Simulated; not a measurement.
Program: an electronic-structure code.

Input file:

```yaml
accuracy: low
crystal:
  lattice:
    - [5.940619, 0.0, 0.0]
    - [0.0, 6.199891, 0.0]
    - [-0.602986, 0.0, 8.613768]
  atoms:
    - { symbol: K, position: [0.05697348, 0.55253395, 0.79320837] }
    - { symbol: K, position: [0.47355083, 0.95625607, 0.27687942] }
    - { symbol: K, position: [0.95296649, 0.49758612, 0.28427835] }
    - { symbol: K, position: [0.47174702, 0.90660774, 0.73275492] }
    - { symbol: Na, position: [-0.03034137, 0.01927946, 0.00501345] }
    - { symbol: Na, position: [0.46064187, 0.45202495, 0.49014298] }
    - { symbol: Fe, position: [-0.01929222, 0.96071956, 0.49574345], spin: 2.5 }
    - { symbol: H, position: [0.30814327, 0.36364374, 0.14612015] }
    - { symbol: H, position: [0.64934383, 0.37014805, 0.8736402] }
    - { symbol: H, position: [0.48895876, 0.72072596, 0.01463454] }
    - { symbol: F, position: [0.71312985, 0.72326576, 0.49845206] }
    - { symbol: F, position: [0.02268903, 0.95669141, 0.71265843] }
    - { symbol: F, position: [0.96140205, 0.96028727, 0.25713461] }
    - { symbol: F, position: [0.7374573, 0.1755502, 0.48205337] }
    - { symbol: F, position: [0.68424139, 0.24074681, 0.95440445] }
    - { symbol: F, position: [0.13838797, 0.32933101, 0.07540945] }
    - { symbol: F, position: [0.47385721, 0.41847034, 0.21116678] }
    - { symbol: F, position: [0.62517542, 0.48757627, 0.76583417] }
    - { symbol: F, position: [0.6733366, 0.73072086, 0.03159704] }
    - { symbol: F, position: [0.28767623, 0.76601875, 1.01808677] }
    - { symbol: F, position: [0.21655339, 0.71986508, 0.47423439] }
    - { symbol: F, position: [0.20037931, 0.17863435, 0.50491698] }
magnetization:
  spin_polarized: true
basis:
  ecutwfc: 420.0
kpoints:
  mp_grid: { grid: [2, 2, 1] }
hamiltonian:
  xc: pbe
scf:
  occupations: { method: fermi_dirac, width: 0.05 }
  lower_state_search: "off"
  max_iter: 71
md:
  timestep: 0.5
  n_steps: 25
  ensemble: nvt_langevin
  temperature: 910.0
  initial_velocities: maxwell_boltzmann
  seed: 926778
  friction: 0.005
  dt: 0.5
```

Command:

```bash
$ dft run input.yaml --threads 2 --pin off --max-ram 5120MiB --backend cpu --events-out ev --progress --plain --runs-dir out
```

Task: Does this input run?

Result: The input was rejected before any iteration.

```
Error: YAML parse error: error: line 50 column 3: unknown field `dt`, expected one of timestep, n_steps, ensemble, temperature, temperature_schedule, friction, pressure, stress_2d, fix_cell, beads, quantum_up_to, nose_hoover, initial_velocities, initial_site_velocities, seed, constraints, density_extrapolation, masses
  --> <input>:50:3
   |
48 |   seed: 926778
49 |   friction: 0.005
50 |   dt: 0.5
   |   ^ unknown field `dt`, expected one of timestep, n_steps, ensemble, temperature, temperature_schedule, friction, pressure, stress_2d, fix_cell, beads, quantum_up_to, nose_hoover, initial_velocities, initial_site_velocities, seed, constraints, density_extrapolation, masses
51 | checkpoint: { write: ck, compress: false, write_wavefunctions: fals…
```

Time and hardware: the PBE dynamics run behind this (22 atoms in its input) lasted 0.03 s of wall time on 2 threads of AMD EPYC 7R13 (Zen 3). The host was shared, and the program was a development build.
